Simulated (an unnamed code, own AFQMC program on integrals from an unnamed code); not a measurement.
# AlGeH₂ (doublet): quantum Monte Carlo beside coupled cluster at scale of all distances = 1.000, cc-pVDZ, part 2 of 2

unnamed code, Gaussian basis, and an in-house AFQMC program on its integrals; all values are calculated; cc-pVDZ, frozen cores. The steps go on from the part before.

**9. CCSDT(Q) on UHF**

in.yaml

```yaml
crystal:
  periodic: [false, false, false]
  atoms:
    - {symbol: Ge, position_ang: [0.000000, 0.003318, 0.673029]}
    - {symbol: Al, position_ang: [0.000000, -0.073496, -1.676950]}
    - {symbol: H, position_ang: [0.000000, 1.354593, -0.403542]}
    - {symbol: H, position_ang: [0.000000, 0.373709, -3.209907]}
basis:
  gaussian: {orbitals: cc-pVDZ}
magnetization: {spin_polarized: true, initial_magnetization: 1}
correlation: {method: ccsdt_q, electrons: outside_noble_gas}
```

Launch:

```bash
$ dft run in.yaml --threads 1 --pin off --events-out ev --progress --plain --max-ram 1382MiB
```

The log of the run, cut to the lines that bear on the results:

```text
Functional definition: HF
  name "HF"
  cite "Fock, Z. Phys. 61, 126 (1930) doi:10.1007/BF01340294"
  parent pbe
[...]
1071 factors; integrals over basis functions are off by at most 1.4e-7 eV
[...]
mean field -63085.75975966 eV, -2318.3589101036 hartree, gradient 2.9e-6 eV, S^2 0.764555; 4 other end points of the search recorded, 0 dependent functions left out
19 core orbitals not correlated: weight in the atoms' cores, before any rotation towards them, 1.000 or more for the frozen orbitals, at most 0.000 for the correlated occupied ones
reference -63085.75975966 eV, -2318.3589101036 hartree; 5, 4 occupied and 31, 32 virtual orbitals, 1071 factors
second order -3.69716776 eV of doubles, -0.00000000 eV of singles
cycle   1  -4.31602900 eV  change   -6.2e-1 eV  update   9.0e-2
[...]
cycle  18  -4.81378950 eV  change   -1.7e-7 eV  update   6.9e-7
perturbative correction -0.01220907 eV, -0.0004486750 hartree
Total energy: -63090.58575823 eV, -2318.5362622800 hartree
```

It took 20 s on 1 thread of Intel Xeon Platinum 8259CL at 2.50GHz (Skylake/Cascade Lake), shared host; peak memory 0.27 GiB.

From the report: ⟨S²⟩ of the determinant 0.765 (pure doublet: 0.75); correlation -4.8260 eV; T1 0.026; largest double amplitude 0.09.

**10. Phaseless AFQMC, CISD trial on UHF**

It reads the integrals that the CCSD(T) run on this determinant wrote.

Launch:

```bash
$ afqmc ham --method phaseless --trial cisd --walkers 60 --populations 1 --least-time 40 --time-step 0.005 --steps-per-block 50 --equilibration-blocks 28 --max-blocks 300 --target-error 0.00036 --factor-cut 1e-05 --start spin_pure --seed 8646 --release-times 0.24,0.51,0.99,1.62,2.4 --release-step 0.03 --release-every 4 --taylor-order 6
```

The log of the run:

```text
orbitals 36  electrons 5 4  factors 284 of 596
reference energy -2318.35890762 Eh
CCSD correlation -0.16885456 Eh in 12 cycles, weight of the determinant in the CISD state 0.8643
energy of the start -2318.527380 Eh
 block  time / (1/Eh)  mean weight  energy / Eh
     1     0.250  1.0015  -2318.525388
     2     0.500  1.0010  -2318.525778
     3     0.750  1.0001  -2318.526709
     4     1.000  0.9995  -2318.527282
     5     1.250  0.9986  -2318.527919
     6     1.500  0.9984  -2318.528691
     7     1.750  0.9992  -2318.529440
     8     2.000  0.9989  -2318.529988
     9     2.250  1.0005  -2318.532111
    10     2.500  0.9995  -2318.530671
    11     2.750  0.9997  -2318.532374
    16     4.000  1.0003  -2318.533159
    21     5.250  0.9997  -2318.534762
    26     6.500  0.9985  -2318.536955
    31     7.750  0.9995  -2318.536461
    36     9.000  0.9994  -2318.535494
    41    10.250  0.9991  -2318.530380
    46    11.500  1.0003  -2318.533522
    51    12.750  1.0002  -2318.534810
    56    14.000  1.0006  -2318.533100
    61    15.250  1.0001  -2318.534239
    66    16.500  0.9988  -2318.535974
    71    17.750  1.0025  -2318.538059
    76    19.000  0.9991  -2318.539397
    81    20.250  1.0003  -2318.534958
    86    21.500  1.0007  -2318.539482
    91    22.750  1.0000  -2318.535847
    96    24.000  1.0004  -2318.531749
   101    25.250  1.0008  -2318.535855
   106    26.500  1.0014  -2318.534755
   111    27.750  1.0017  -2318.535523
   116    29.000  0.9993  -2318.534156
   121    30.250  1.0003  -2318.537337
   126    31.500  0.9984  -2318.542958
   131    32.750  0.9995  -2318.534326
   136    34.000  1.0001  -2318.531728
   141    35.250  1.0013  -2318.538207
   146    36.500  1.0021  -2318.535522
   151    37.750  1.0011  -2318.542950
   156    39.000  1.0004  -2318.538167
   161    40.250  0.9999  -2318.544867
   166    41.500  1.0000  -2318.537075
   171    42.750  1.0005  -2318.536690
   176    44.000  1.0011  -2318.534526
   181    45.250  1.0002  -2318.535905
   186    46.500  0.9996  -2318.537174
   191    47.750  1.0005  -2318.534733
   196    49.000  1.0002  -2318.538281
   201    50.250  0.9989  -2318.538271
   206    51.500  1.0001  -2318.534981
   211    52.750  0.9996  -2318.536484
   216    54.000  0.9991  -2318.535993
   221    55.250  1.0011  -2318.538183
   226    56.500  0.9992  -2318.533063
   231    57.750  0.9986  -2318.533788
   236    59.000  0.9986  -2318.536193
blocks merged  error / Eh  count
     1  0.000211  210
     2  0.000274  105
     4  0.000338  52
     8  0.000350  26
    16  0.000420  13
released: time / (1/Eh)  energy / Eh  error  mean overlap
  0.24  -2318.536267  0.000374  0.9912
  0.51  -2318.536437  0.000407  0.9936
  0.99  -2318.536219  0.000294  0.9904
  1.62  -2318.536450  0.000377  1.0027
  2.40  -2318.535970  0.000537  1.0176
energy -2318.535804 +/- 0.000350 Eh
```

Energy -63090.5733 ± 0.0095 eV. Caveats: constraint bias not in the error.

**11. Phaseless AFQMC, single-determinant trial on UHF**

It reads the integrals that the CCSD(T) run on this determinant wrote.

Launch:

```bash
$ afqmc ham --method phaseless --trial hf --walkers 120 --populations 1 --least-time 40 --time-step 0.005 --steps-per-block 20 --equilibration-blocks 112 --max-blocks 600 --target-error 0.00108 --factor-cut 1e-05 --start spin_pure --seed 8581 --taylor-order 6
```

The log of the run:

```text
orbitals 36  electrons 5 4  factors 284 of 596
reference energy -2318.35890762 Eh
CCSD correlation -0.16885456 Eh in 12 cycles, weight of the determinant in the CISD state 0.8643
energy of the start -2318.359083 Eh
 block  time / (1/Eh)  mean weight  energy / Eh
     1     0.100  1.0010  -2318.381835
     2     0.200  1.0017  -2318.401222
     3     0.300  1.0013  -2318.419518
     4     0.400  1.0006  -2318.435470
     5     0.500  1.0014  -2318.450055
     6     0.600  1.0008  -2318.458888
     7     0.700  1.0018  -2318.467510
     8     0.800  1.0003  -2318.481228
     9     0.900  1.0001  -2318.479864
    10     1.000  1.0009  -2318.483978
    18     1.800  1.0006  -2318.501634
    35     3.500  0.9995  -2318.521050
    52     5.200  1.0016  -2318.549776
    69     6.900  1.0007  -2318.538559
    86     8.600  0.9988  -2318.563793
   103    10.300  1.0005  -2318.528248
   120    12.000  1.0017  -2318.546078
   137    13.700  1.0003  -2318.544508
   154    15.400  0.9989  -2318.527647
   171    17.100  0.9995  -2318.524987
   188    18.800  1.0001  -2318.547526
   205    20.500  0.9999  -2318.524517
   222    22.200  0.9997  -2318.540308
   239    23.900  1.0015  -2318.515113
   256    25.600  1.0007  -2318.528599
   273    27.300  0.9987  -2318.549815
   290    29.000  0.9998  -2318.533585
   307    30.700  0.9992  -2318.532406
   324    32.400  0.9998  -2318.524198
   341    34.100  0.9993  -2318.507073
   358    35.800  0.9998  -2318.541470
   375    37.500  1.0001  -2318.533151
   392    39.200  0.9999  -2318.540245
   409    40.900  1.0000  -2318.539216
   426    42.600  0.9998  -2318.522340
   443    44.300  1.0001  -2318.519546
   460    46.000  1.0000  -2318.523423
   477    47.700  1.0004  -2318.547248
   494    49.400  1.0007  -2318.536989
   511    51.100  1.0006  -2318.536831
   528    52.800  1.0000  -2318.524451
   545    54.500  1.0003  -2318.539637
   562    56.200  1.0007  -2318.531611
   579    57.900  0.9997  -2318.545952
   596    59.600  0.9987  -2318.531977
   613    61.300  0.9990  -2318.535992
   630    63.000  1.0002  -2318.523004
   647    64.700  1.0006  -2318.532753
   664    66.400  0.9990  -2318.541337
   681    68.100  0.9995  -2318.552233
   698    69.800  1.0011  -2318.533715
blocks merged  error / Eh  count
     1  0.000537  600
     2  0.000739  300
     4  0.001007  150
     8  0.001348  75
    16  0.001777  37
    32  0.002017  18
    64  0.001987  9
energy -2318.534479 +/- 0.002017 Eh
```

Energy -63090.5372 ± 0.0549 eV. Caveats: constraint bias not in the error; error above the target.

**12. Free-projection AFQMC, CISD trial on UHF**

It reads the integrals that the CCSD(T) run on this determinant wrote.

Launch:

```bash
$ afqmc ham --method free --trial cisd --walkers 60 --time-step 0.03 --max-blocks 80 --target-error 0.00036 --factor-cut 1e-05 --seed 8706 --times 0,0.3,0.6,1.2,1.8,2.4,3.6,4.8,6 --taylor-order 8
```

The log of the run:

```text
orbitals 36  electrons 5 4  factors 284 of 596
reference energy -2318.35890762 Eh
CCSD correlation -0.16885456 Eh in 12 cycles, weight of the determinant in the CISD state 0.8643
repeat  energy at the last time / Eh  error
    10  -2318.535194  0.001606
    20  -2318.535815  0.001041
    30  -2318.536749  0.000882
    40  -2318.537248  0.000699
    50  -2318.537538  0.000597
    60  -2318.537741  0.000578
    70  -2318.537693  0.000557
    80  -2318.537688  0.000525
time / (1/Eh)  energy / Eh  error  mean overlap
  0.00  -2318.527980  0.000123  1.1585
  0.30  -2318.531225  0.000160  1.1557
  0.60  -2318.533053  0.000188  1.1474
  1.20  -2318.534578  0.000184  1.1572
  1.80  -2318.535503  0.000200  1.1388
  2.40  -2318.535839  0.000263  1.1302
  3.60  -2318.536310  0.000349  1.1059
  4.80  -2318.537486  0.000484  1.0383
  6.00  -2318.537688  0.000525  0.9995
energy -2318.537688 +/- 0.000525 Eh
```

Energy -63090.6246 ± 0.0143 eV. The run doesn't count as converged. Caveats: remainder of the start not in the error; start not forgotten.

**13. AFQMC on the ladder**

On the UHF determinant, counted from CCSDT(Q) (a yardstick, not exact):

```csv
level,energy (eV),from CCSDT(Q) (kJ/mol),statistical error (kJ/mol)
HF,-63085.7597,+465.6,
MP2,-63089.4568,+108.9,
CCSD,-63090.3545,+22.3,
CCSD(T),-63090.5345,+4.9,
CCSDT(Q),-63090.5858,0.0,
"Phaseless AFQMC, CISD trial, step 0.005, 60 walkers",-63090.5733,+1.2,0.9
"Phaseless AFQMC, single-determinant trial, step 0.005, 120 walkers",-63090.5372,+4.7,5.3
```

The functionals' totals stand on their own zeros and serve differences with other points: PBE -63132.870 eV; r2SCAN -63144.085 eV; PBE0 -63134.916 eV; B3LYP -63147.096 eV; wB97M-V -63141.365 eV; B2PLYP -63130.382 eV.

**14. What came out**

This closing draws on all 2 parts.

```
                                                      quantity              value
                                  CCSD(T) on UHF from CCSDT(Q)        +4.9 kJ/mol
              Phaseless AFQMC, CISD trial on UHF from CCSDT(Q)  +1.2 ± 0.9 kJ/mol
Phaseless AFQMC, single-determinant trial on UHF from CCSDT(Q)  +4.7 ± 5.3 kJ/mol
```

What this shows: On UHF the phaseless walk with the CISD trial lies +1.2 kJ/mol from CCSDT(Q), within three error bars. Error bars are statistical and leave out the constraint, the time step and what remains of the start.
